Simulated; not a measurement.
# MoS₂: energy over volume and cell shape, part 2 of 3

Aim: map the energy of MoS2 (R3m, No. 160; 3 atoms in the cell) over two coordinates, and find its wells, ridges and stiffness.

DFT PBE+D3(BJ), scalar-relativistic, plane waves, PAW. The steps go on from the part before.

### Step 4. Relaxing cell and atoms

Input file input.yaml:

```yaml
crystal:
  lattice:
    - [1.5769205944, 0.9104355297, 6.0027307395]
    - [-1.5769205944, 0.9104355297, 6.0027307395]
    - [0.0, -1.8208710594, 6.0027307395]
  atoms:
    - { symbol: Mo, position: [1.60691e-05, 1.60691e-05, 1.60691e-05] }
    - { symbol: S, position: [0.7534890524, 0.7534890524, 0.7534890524] }
    - { symbol: S, position: [0.5797948785, 0.5797948785, 0.5797948785] }
basis:
  ecutwfc: 420
kpoints:
  mp_grid: { grid: [12, 12, 12] }
hamiltonian:
  xc: pbe
  pseudopotentials: { kind: paw, paw: { folder: soft_1 } }
  dispersion: d3bj
scf:
  occupations: { method: gaussian, width: 0.02 }
output:
  forces: true
  stress: true
  eigenvalues: true
  write_density: true
  write_potential: true
  elf: true
  volumetric_format: npy
relax:
  adjacent_minimum: "off"
  f_tol: 0.005
  max_steps: 80
  cell: { stress_tol: 0.05 }
```

On the command line:

```console
> dft run input.yaml --threads 1 --pin off --max-ram 2048MiB --backend cpu --events-out ev --progress --plain --runs-dir out
```

Log:

```text
Warning: RAYON_NUM_THREADS=1 ignored (pool sized by the plan → 1); use --threads N
basis.fft_grid_basis auto: the FFT boxes are laid along the combinations [[1, -1, 0], [0, 1, 0], [0, -1, 1]] of the cell's own vectors, 3.154, 6.273 and 3.154 Å long. The dense box has 24×45×24 points. Along the cell's own vectors, as sized, it would have 45×45×45, 3.52 times as many. Of the 6 symmetry operations that the crystal satisfies within crystal.symmetry.tolerance (time reversal apart; of a slab, those that keep its plane) the dense box along the cell's own vectors carries 6, and the one as laid loses 4 of those. basis.fft_grid_basis: typed keeps the cell's own vectors: state it where this run's energies or levels are differenced outside the engine with another run's, or held beside a run that keeps those vectors. Those combinations have planes normal to reciprocal vector 3, as the cell's own vectors have. Each planar average written beside output.write_density, output.write_potential has a row for each plane of the box: 24. The volumetric files lie along those combinations, not along the cell's own vectors: a cube or XSF file states them, and fields.json those of NumPy files.
Engine: dft, aarch64-unknown-linux-gnu
Pseudopotentials: kind: paw
Pseudopotential: Mo, paw, valence charge 14, recommended cutoff 420 eV (normal), <dir>
Pseudopotential: S, paw, valence charge 6, recommended cutoff 420 eV (normal), <dir>
Functional definition: PBE
  parameter kappa = 0.804
  parameter beta = 0.06672455060314922
  exchange = pbe_x(kappa = kappa, mu = beta*pi^2/3)
  correlation = pbe_c(beta = beta)
Crystal: 3 atoms, lattice volume = 51.708 Å³
Basis set: ecut = 420 eV, 999 PW (Γ), FFT grids on a1−a2, a2, −a2+a3, exchange–correlation on 48×90×48 points (8 copies of the dense FFT grid, shifted against one another)
Bands: 17, of which v1, the nominal top of the filled ones, is band 13 counted from 1 (12 counted from 0)
Symmetry: 6 space group operations
Space group: R3m (ITA 160), of the structure as read, at distance tolerance 3.7e-5 Å
k-points: 189 of 1728 (time reversal used)
Non-local potential: Mo, projectors of the file, l = 0: 3, l = 1: 2, l = 2: 2, l = 3: 1
Non-local potential: S, projectors of the file, l = 0: 2, l = 1: 2, l = 2: 1
PAW form: soft (Blöchl's): semilocal exchange-correlation on the pseudo side does not see the compensation charge
PAW one-centre angular grid: Mo, 590 points (default); XC on 64 Gauss nodes
PAW one-centre angular grid: S, 110 points (default); XC on 64 Gauss nodes
Initial density: superposition of atomic densities (chi_scale 0.1, normalization cell, long waves kept (reshape's long-wave potential 0.06 eV rms))
Initial wavefunctions: pseudopotential atomic-orbital guess
Functional: x = pbe(κ = 0.804, μ = 0.2195149727645171), c = pbe(β = 0.06672455060314922)
SCF iter   1: F=—  HF=-6764.837308 eV  |F-HF|=—  |Δ(HF+E_count)|=         —  Δρ=6.13e-2  dr2=2.43e0  ethr=3.10e-3  ⟨swp⟩=6.4  Hψ=19873  notcnv=0
preconditioner: auto → none  [insulator: Δε(μ)=0.651 eV  Ē_g=8.590 eV  σ=0.020 eV  W_gap=1.00  n_scr=16 (ndim 8)  ℏωp=21.9 eV  f_vac=0.000  D(μ)=0.00/eV (n_scr^D=0)  ε∞_Penn≈7.5]
SCF iter   2: F=—  HF=-6764.179062 eV  |F-HF|=—  |Δ(HF+E_count)|=   6.58e-1  Δρ=2.64e-2  dr2=6.43e-1  ethr=3.10e-3  ⟨swp⟩=3.0  Hψ=8302  notcnv=0
SCF iter   3: F=—  HF=-6764.098381 eV  |F-HF|=—  |Δ(HF+E_count)|=   8.07e-2  Δρ=1.40e-2  dr2=9.61e-2  ethr=2.47e-3  ⟨swp⟩=2.5  Hψ=4833  notcnv=0
SCF iter   4: F=—  HF=-6764.087565 eV  |F-HF|=—  |Δ(HF+E_count)|=   1.08e-2  Δρ=5.00e-3  dr2=1.67e-2  ethr=3.70e-4  ⟨swp⟩=2.1  Hψ=4833  notcnv=0
SCF iter   5: F=—  HF=-6764.085147 eV  |F-HF|=—  |Δ(HF+E_count)|=   2.42e-3  Δρ=7.73e-4  dr2=3.69e-4  ethr=6.42e-5  ⟨swp⟩=2.4  Hψ=5073  notcnv=0
SCF iter   6: F=—  HF=-6764.085126 eV  |F-HF|=—  |Δ(HF+E_count)|=   2.05e-5  Δρ=1.11e-4  dr2=9.71e-6  ethr=1.42e-6  ⟨swp⟩=2.4  Hψ=5298  notcnv=0
SCF iter   7: F=—  HF=-6764.085133 eV  |F-HF|=—  |Δ(HF+E_count)|=   6.58e-6  Δρ=1.78e-5  dr2=1.33e-7  ethr=3.74e-8  ⟨swp⟩=2.2  Hψ=5033  notcnv=0
SCF iter   8: F=-6764.085133 eV  HF=-6764.085133 eV  |F-HF|=3.16e-9  |Δ(HF+E_count)|=   2.04e-8  Δρ=2.63e-6  dr2=4.57e-9  ethr=3.85e-10  ⟨swp⟩=12.4  Hψ=26404  notcnv=0
SCF 1 converged in 8 iterations: F = -6764.085133 eV  dr2 = 4.57e-9
relax step   1: F+E_penalty+E_count = -6764.08513271 eV  Δ(F+E_penalty+E_count) = +0.000e0 eV  max|allowed force component| = 1.006e-2 eV/Å  Δτ_max = 0.0000 Å  P = -0.114 GPa  Ω = 51.708 Å³  (8 SCF iters, dr2 threshold 1.00e-7 eV, accepted)
Crystal: 3 atoms, lattice volume = 51.613 Å³
Initial density: handed on by an earlier stage of this run
Initial wavefunctions: those handed on with the density
iter 1 solved again at ethr=6.90e-8 eV; its pass at ethr=3.10e-3 eV (dr2=1.79e-5 eV) is discarded
SCF iter   1: F=—  HF=-6764.085162 eV  |F-HF|=—  |Δ(HF+E_count)|=         —  Δρ=1.56e-4  dr2=1.84e-5  ethr=6.90e-8  ⟨swp⟩=3.5  Hψ=21724  notcnv=0
preconditioner: auto → none  [insulator: Δε(μ)=0.789 eV  Ē_g=8.207 eV  σ=0.020 eV  W_gap=1.00  n_scr=16 (ndim 8)  ℏωp=21.9 eV  f_vac=0.008  D(μ)=0.00/eV (n_scr^D=0)  ε∞_Penn≈8.1]
SCF iter   2: F=—  HF=-6764.085163 eV  |F-HF|=—  |Δ(HF+E_count)|=   1.34e-6  Δρ=6.89e-5  dr2=3.35e-6  ethr=6.90e-8  ⟨swp⟩=2.0  Hψ=4536  notcnv=0
SCF iter   3: F=—  HF=-6764.085163 eV  |F-HF|=—  |Δ(HF+E_count)|=   3.54e-7  Δρ=3.89e-5  dr2=5.68e-7  ethr=1.29e-8  ⟨swp⟩=2.3  Hψ=4641  notcnv=0
iter 4 did not close the SCF: its close was put off for the readings that it lacked (scf_convergence_deferred on its scf_iter line)
SCF iter   4: F=-6764.085163 eV  HF=-6764.085163 eV  |F-HF|=1.56e-8  |Δ(HF+E_count)|=   3.80e-8  Δρ=4.60e-6  dr2=2.20e-8  ethr=2.19e-9  ⟨swp⟩=2.3  Hψ=4781  notcnv=0
iter 5 did not close the SCF: its close was put off for the readings that it lacked (scf_convergence_deferred on its scf_iter line)
SCF iter   5: F=-6764.085163 eV  HF=-6764.085163 eV  |F-HF|=5.28e-11  |Δ(HF+E_count)|=   2.52e-9  Δρ=9.28e-7  dr2=3.60e-10  ethr=8.46e-11  ⟨swp⟩=2.2  Hψ=4903  notcnv=0
SCF iter   6: F=-6764.085163 eV  HF=-6764.085163 eV  |F-HF|=2.73e-12  |Δ(HF+E_count)|=  1.62e-10  Δρ=1.92e-7  dr2=9.52e-12  ethr=1.38e-12  ⟨swp⟩=6.3  Hψ=19261  notcnv=0
SCF 2 converged in 6 iterations: F = -6764.085163 eV  dr2 = 9.52e-12
relax step   2: F+E_penalty+E_count = -6764.08516298 eV  Δ(F+E_penalty+E_count) = -3.027e-5 eV  max|allowed force component| = 3.663e-3 eV/Å  Δτ_max = 0.0015 Å  P = +0.031 GPa  Ω = 51.613 Å³  energy of the carried Pulay correction = +1.864e-5 eV  (6 SCF iters, accepted)
Crystal: 3 atoms, lattice volume = 51.644 Å³
iter 1 solved again at ethr=1.07e-8 eV; its pass at ethr=3.10e-3 eV (dr2=2.78e-6 eV) is discarded
SCF iter   1: F=—  HF=-6764.085158 eV  |F-HF|=—  |Δ(HF+E_count)|=         —  Δρ=5.66e-5  dr2=3.13e-6  ethr=1.07e-8  ⟨swp⟩=2.1  Hψ=20085  notcnv=0
preconditioner: auto → none  [insulator: Δε(μ)=0.792 eV  Ē_g=8.206 eV  σ=0.020 eV  W_gap=1.00  n_scr=16 (ndim 8)  ℏωp=21.9 eV  f_vac=0.008  D(μ)=0.00/eV (n_scr^D=0)  ε∞_Penn≈8.1]
SCF iter   2: F=—  HF=-6764.085162 eV  |F-HF|=—  |Δ(HF+E_count)|=   4.45e-6  Δρ=2.48e-5  dr2=3.85e-7  ethr=1.07e-8  ⟨swp⟩=2.0  Hψ=4545  notcnv=0
SCF iter   3: F=—  HF=-6764.085162 eV  |F-HF|=—  |Δ(HF+E_count)|=   5.69e-8  Δρ=1.34e-5  dr2=5.32e-8  ethr=1.48e-9  ⟨swp⟩=2.1  Hψ=4680  notcnv=0
iter 4 did not close the SCF: its close was put off for the readings that it lacked (scf_convergence_deferred on its scf_iter line)
SCF iter   4: F=-6764.085162 eV  HF=-6764.085162 eV  |F-HF|=2.85e-9  |Δ(HF+E_count)|=   4.07e-9  Δρ=1.96e-6  dr2=4.03e-9  ethr=2.05e-10  ⟨swp⟩=2.2  Hψ=4697  notcnv=0
iter 5 did not close the SCF: its close was put off for the readings that it lacked (scf_convergence_deferred on its scf_iter line)
SCF iter   5: F=-6764.085162 eV  HF=-6764.085162 eV  |F-HF|=2.18e-11  |Δ(HF+E_count)|=  3.01e-10  Δρ=3.11e-7  dr2=5.46e-11  ethr=1.55e-11  ⟨swp⟩=2.2  Hψ=4738  notcnv=0
SCF iter   6: F=-6764.085162 eV  HF=-6764.085162 eV  |F-HF|=0.00e0  |Δ(HF+E_count)|=  1.82e-11  Δρ=8.14e-8  dr2=2.07e-12  ethr=1.00e-12  ⟨swp⟩=6.1  Hψ=17343  notcnv=0
SCF 3 converged in 6 iterations: F = -6764.085162 eV  dr2 = 2.07e-12
relax step   3: F+E_penalty+E_count = -6764.08516242 eV  Δ(F+E_penalty+E_count) = +5.572e-7 eV  max|allowed force component| = 6.254e-5 eV/Å  Δτ_max = 0.0006 Å  P = +0.001 GPa  Ω = 51.644 Å³  energy of the carried Pulay correction = +1.265e-5 eV  (6 SCF iters, accepted)
Initial wavefunctions: pseudopotential atomic-orbital guess (no wavefunctions were taken with the density)
iter 1 solved again at ethr=1.16e-6 eV; its pass at ethr=3.10e-3 eV (dr2=3.01e-4 eV) is discarded
SCF iter   1: F=—  HF=-6764.085146 eV  |F-HF|=—  |Δ(HF+E_count)|=         —  Δρ=5.44e-6  dr2=2.02e-8  ethr=1.16e-6  ⟨swp⟩=3.2  Hψ=28712  notcnv=0
eigensolver tolerance schedule: the retry pair's looser diagonalisation over-reported the residual by 14898.19 of it (diagonalisation noise at an unbounded share of the residual, at the tolerance the schedule requests for it); recorded, not acted on — ethr = c·dr2/N_el stays at c = 1.0e-1
preconditioner: auto → none  [insulator: Δε(μ)=0.791 eV  Ē_g=8.206 eV  σ=0.020 eV  W_gap=1.00  n_scr=16 (ndim 8)  ℏωp=21.9 eV  f_vac=0.008  D(μ)=0.00/eV (n_scr^D=0)  ε∞_Penn≈8.1]
SCF iter   2: F=—  HF=-6764.085151 eV  |F-HF|=—  |Δ(HF+E_count)|=   4.90e-6  Δρ=5.14e-6  dr2=2.80e-8  ethr=7.76e-11  ⟨swp⟩=4.1  Hψ=8484  notcnv=0
SCF iter   3: F=—  HF=-6764.085151 eV  |F-HF|=—  |Δ(HF+E_count)|=   7.15e-9  Δρ=2.66e-6  dr2=5.10e-9  ethr=7.76e-11  ⟨swp⟩=2.1  Hψ=4412  notcnv=0
SCF iter   4: F=—  HF=-6764.085151 eV  |F-HF|=—  |Δ(HF+E_count)|=   1.15e-9  Δρ=1.52e-6  dr2=1.38e-9  ethr=1.96e-11  ⟨swp⟩=2.2  Hψ=4458  notcnv=0
iter 5 did not close the SCF: its close was put off for the readings that it lacked (scf_convergence_deferred on its scf_iter line)
SCF iter   5: F=-6764.085151 eV  HF=-6764.085151 eV  |F-HF|=1.09e-11  |Δ(HF+E_count)|=  4.40e-10  Δρ=1.26e-7  dr2=1.41e-11  ethr=5.30e-12  ⟨swp⟩=3.1  Hψ=6416  notcnv=0
SCF iter   6: F=-6764.085151 eV  HF=-6764.085151 eV  |F-HF|=2.73e-12  |Δ(HF+E_count)|=  3.64e-12  Δρ=4.03e-8  dr2=1.35e-12  ethr=1.00e-12  ⟨swp⟩=6.1  Hψ=16195  notcnv=0
SCF 4 converged in 6 iterations: F = -6764.085151 eV  dr2 = 1.35e-12
relax step   4: F+E_penalty+E_count = -6764.08515100 eV  Δ(F+E_penalty+E_count) = +1.143e-5 eV  max|allowed force component| = 6.130e-5 eV/Å  Δτ_max = 0.0000 Å  P = +0.001 GPa  Ω = 51.644 Å³  stress off target by 3.60e-3 GPa  SCF on the basis re-selected at this cell (its energy is not comparable with the rows above)  (6 SCF iters)
basis re-selected at this cell: Δ(F+E_penalty+E_count) = +1.143e-5 eV, ΔP = -0.000 GPa vs the last step (what re-selecting the basis moved, of the pressure what is left beyond the Pulay correction that the steps carried, after the strain that the cell walked since its last selection, with what the two solves' SCF thresholds leave and, on support functions, any second-order correction that the steps lacked; it is no measure of the basis error at this ecutwfc). This SCF's stress stands 3.60e-3 GPa from its target on what of the cell is left free (relax.cell.stress_tol is 5.00e-2 GPa) and its largest allowed force component is 6.13e-5 eV/Å (relax.f_tol is 5.00e-3 eV/Å): within both
SCF converged after 6 iterations
Free energy (F): -6764.085151 eV
Harris-Foulkes:  -6764.085151 eV  (|F-HF|=2.73e-12)
Internal energy: -6764.085151 eV  (E = F + TS)
E sigma→0 (E₀):  -6764.085151 eV
Fermi energy:    12.020441 eV
--- Per-component energies (eV) ---
  E_band       = -141.135530
  E_kinetic    = 635.406357
  E_local      = -1847.658501  (includes V_loc(G=0)·N_el)
  E_nonlocal   = 216.990876
  E_hartree    = 709.572849
  E_xc         = -354.942443
  E_vxc        = -386.427019  (∫ρ·V_xc dr)
  E_paw        = -4428.667371  (= ΣΔE_a)
  E_vpaw       = -178.592997  (= ΣTr[D̂ρ^β])
  E_aug_tail   = 0.000044  (compensation charges beyond the density's cutoff)
  E_ewald      = -1693.466328
  E_disp       = -1.320634  (pairwise vdW)
  E_smearing   = -0.000000  (= −TS)
  E_closure    = -0.000000  (closes the sum)
  Σ components = -6764.085151   (vs F -6764.085151, Δ=0.00e0)
--- Forces (eV/Å), atoms counted from 1 ---
  atom   1  Mo    -0.00000000    -0.00000000     0.00006130
  atom   2  S     -0.00000000     0.00000000    -0.00000930
  atom   3  S     -0.00000000    -0.00000000    -0.00005201
  max |Σ_I F_I| component: 1.18e-8 eV/Å
--- Stress (GPa, compression-positive) ---
        0.003597       0.000000       0.000000
        0.000000       0.003597      -0.000000
        0.000000      -0.000000      -0.002839
  P = ⅓ Tr σ = 0.0015 GPa (0.015 kbar)
--- Band table (eV; the first three rows and the last of 189) ---
  k-point 0: bands = ["-49.9971", "-24.1553", "-23.9120", "-23.9120", "-3.5881", "-1.7888", "4.4524", "8.2347", "8.2347", "9.3266", "9.3266", "10.2699", "10.5342", "13.5682", "13.5682", "13.9865", "13.9865"]
  k-point 1: bands = ["-49.9942", "-24.1498", "-23.9402", "-23.9184", "-3.4785", "-1.7565", "4.5822", "7.9997", "8.3479", "8.9572", "9.1532", "10.2502", "10.6576", "13.5044", "13.6433", "13.7307", "13.8903"]
  k-point 2: bands = ["-49.9865", "-24.1345", "-24.0167", "-23.9358", "-3.1651", "-1.6640", "4.9199", "7.4496", "8.2367", "8.6619", "8.7496", "10.1880", "10.4808", "12.9980", "13.6075", "13.7126", "14.1456"]
  k-point 188: bands = ["-49.9971", "-24.1555", "-23.9120", "-23.9120", "-3.2153", "-2.3930", "5.7197", "7.8310", "8.2113", "8.2113", "9.3716", "9.3716", "11.6253", "13.7016", "13.7016", "13.7980", "13.7980"]
--- Relaxed structure (3 steps of the walk, 3 accepted, 1 SCFs on fresh bases) ---
  F+E_penalty+E_count = -6764.08515100 eV   max|allowed force component| = 6.130e-5 eV/Å   (the final SCF, on the basis selected at the relaxed cell)
  cell:  # Å, volume = 51.6438 Å³
    - [1.5765748049478412, 0.9102358880342181, 5.997890058032467]
    - [-1.5765748049478412, 0.9102358880342181, 5.997890058032467]
    - [-6.8417839167728495e-34, -1.8204717760684361, 5.997890058032467]
  atoms:
    - { symbol: Mo, position: [1.7215631832726564e-5, 1.7215631832726564e-5, 1.7215631832726564e-5] }
    - { symbol: S, position: [0.753536844350023, 0.753536844350023, 0.753536844350023] }
    - { symbol: S, position: [0.5797459400181443, 0.5797459400181443, 0.5797459400181443] }
```

Wall time 88 s (1 thread of Arm Neoverse V1, shared host); peak memory 0.47 GiB.

The steps of the relaxation:

| step | energy from step 1 (eV/cell) | largest force component (eV/Å) | pressure (GPa) | volume (Å³) |
| --- | --- | --- | --- | --- |
| 1 | 0.0000 | 0.0101 | -0.11 | 51.71 |
| 2 | 0.0000 | 0.0037 | 0.03 | 51.61 |
| 3 | 0.0000 | 0.0001 | 0.00 | 51.64 |
| 4 | 0.0000 | 0.0001 | 0.00 | 51.64 |

Step 1 is the start. Step 4 repeats the geometry before it on a plane-wave basis chosen anew for that cell, so its energy need not be comparable with the rows above.

Lengths and angles in the start's conventional setting:

|  | before | after | change |
| --- | --- | --- | --- |
| a (Å) | 3.154 | 3.153 | 0.0 % |
| b (Å) | 3.154 | 3.153 | 0.0 % |
| c (Å) | 18.008 | 17.994 | -0.1 % |
| volume (Å³/atom) | 17.24 | 17.21 | -0.1 % |
| shortest distance (Å) | 2.400 | 2.399 | 0.0 % |
| space group (0.01 Å) | R3m | R3m | same |

The run keeps the 6 symmetry operations of the start, so it could not have lowered the symmetry.

Axes a, b and c in the maps are those of this run's conventional cell (a, b, c = 3.153, 3.153, 17.994 Å).

Density in a lattice plane of the grid's cell (edges 3.15 and 17.99 Å, at 0.000 of the third edge), which holds Mo and S.

Ten even steps from ' ' (0.02 e/Å³) to '@' (6.99 e/Å³):
```
..          
            
            
..          
  ..      ..
            
      ..    
....      ..
....      ..
            
            
            
      ..    
            
      ..    
            
            
            
..          
@@**      **
```
Columns run along the first of these edges and rows up along the second, over one cell in 6 and 20 even steps from the bottom left corner. Atoms in the plane (fractional): Mo at (0.00, 0.00), S at (0.00, 0.75), S at (0.00, 0.58).

ELF in the same plane.

Ten even steps from '0' (0.01) to '9' (0.94):
```
424642
127872
001310
994049
057175
662126
322323
176167
896069
410001
016861
027872
322222
222322
027972
004640
001210
137873
424642
372227
```
Columns run along the first of these edges and rows up along the second, over one cell in 6 and 20 even steps from the bottom left corner. Atoms in the plane (fractional): Mo at (0.00, 0.00), S at (0.00, 0.75), S at (0.00, 0.58).

Both are smooth fields of the valence electrons: close to the nuclei they are not physical.

Outside the cores ELF peaks at 0.95 beside S, off the lines to its neighbours, 0.8 Å from S; 0.87 on the S–Mo line, 0.8 Å from S; 0.86 in the shell around S, 0.8 Å from S.

### Step 5. The zero of the map

Input file input.yaml:

```yaml
crystal:
  lattice:
    - [1.5765748049, 0.910235888, 5.997890058]
    - [-1.5765748049, 0.910235888, 5.997890058]
    - [0.0, -1.8204717761, 5.997890058]
  atoms:
    - { symbol: Mo, position: [1.72156e-05, 1.72156e-05, 1.72156e-05] }
    - { symbol: S, position: [0.7535368444, 0.7535368444, 0.7535368444] }
    - { symbol: S, position: [0.57974594, 0.57974594, 0.57974594] }
basis:
  ecutwfc: 420
kpoints:
  mp_grid: { grid: [12, 12, 12] }
hamiltonian:
  xc: pbe
  pseudopotentials: { kind: paw, paw: { folder: soft_1 } }
  dispersion: d3bj
scf:
  occupations: { method: gaussian, width: 0.05 }
output:
  forces: true
  stress: true
  eigenvalues: true
```

On the command line:

```console
> dft run input.yaml --threads 1 --pin off --max-ram 2048MiB --backend cpu --events-out ev --progress --plain --runs-dir out
```

Log, shortened:

```text
Warning: RAYON_NUM_THREADS=1 ignored (pool sized by the plan → 1); use --threads N
[...]
[... 4 set-up lines as earlier in the session ...]
[...]
Crystal: 3 atoms, lattice volume = 51.644 Å³
[...]
  atom   3  S      0.00000000     0.00000000    -0.00005232
[...]
--- Stress (GPa, compression-positive) ---
        0.003475       0.000000       0.000000
        0.000000       0.003475       0.000000
        0.000000       0.000000      -0.002794
  P = ⅓ Tr σ = 0.0014 GPa (0.014 kbar)
--- Band table (eV; the first three rows and the last of 189) ---
  k-point 0: bands = ["-49.9971", "-24.1553", "-23.9120", "-23.9120", "-3.5882", "-1.7888", "4.4524", "8.2347", "8.2347", "9.3266", "9.3266", "10.2699", "10.5342", "13.5682", "13.5682", "13.9865", "13.9865"]
[...]
```

Wall time 18 s (1 thread of Arm Neoverse V1, shared host); peak memory 0.43 GiB.

### Step 6. The grid

The energy is mapped over volume and the cell's shape.

The axes are (1) volume per atom: 7 values from 14.46 to 19.97 Å³; (2) c/a of the conventional cell: 7 values from 4.757 to 6.846.

Nothing else is relaxed (fractional coordinates fixed). Energies count from the relaxed crystal. Points are written as (first, second).

Below, 8 of the grid's runs; all are launched alike.

### Step 7. Grid point (14.46 Å³, 4.757)

input.yaml: that of step 5 with these lines changed.

```diff
@@ -2,5 +2,5 @@
   lattice:
-    - [1.5765748049, 0.910235888, 5.997890058]
-    - [-1.5765748049, 0.910235888, 5.997890058]
-    - [0.0, -1.8204717761, 5.997890058]
+    - [1.5805781269, 0.9125472071, 5.0126454718]
+    - [-1.5805781269, 0.9125472071, 5.0126454718]
+    - [0.0, -1.8250944142, 5.0126454718]
   atoms:
```

On the command line:

```console
> dft run input.yaml --threads 1 --pin off --max-ram 2048MiB --backend cpu --events-out ev --progress --plain --runs-dir out
```

Log, shortened:

```text
Warning: RAYON_NUM_THREADS=1 ignored (pool sized by the plan → 1); use --threads N
[...]
[... 4 set-up lines as earlier in the session ...]
[...]
Crystal: 3 atoms, lattice volume = 43.380 Å³
[...]
  atom   3  S      0.00000000     0.00000000    -5.64847382
[...]
--- Stress (GPa, compression-positive) ---
       30.121394       0.000000      -0.000000
        0.000000      30.121394      -0.000000
        0.000000      -0.000000      65.477544
  P = ⅓ Tr σ = 41.9068 GPa (419.068 kbar)
--- Band table (eV; the first three rows and the last of 189) ---
  k-point 0: bands = ["-46.6833", "-20.9032", "-20.8062", "-20.8062", "-1.7774", "1.9671", "6.0818", "9.5919", "9.5919", "11.2351", "11.2351", "14.6316", "15.9130", "16.5559", "16.5559", "18.1838", "18.1838"]
[...]
```

It took 15 s on 1 thread of Arm Neoverse V1, shared host; peak memory 0.41 GiB.

That is 525 meV/atom from the zero.

[end of part 2 of 3]
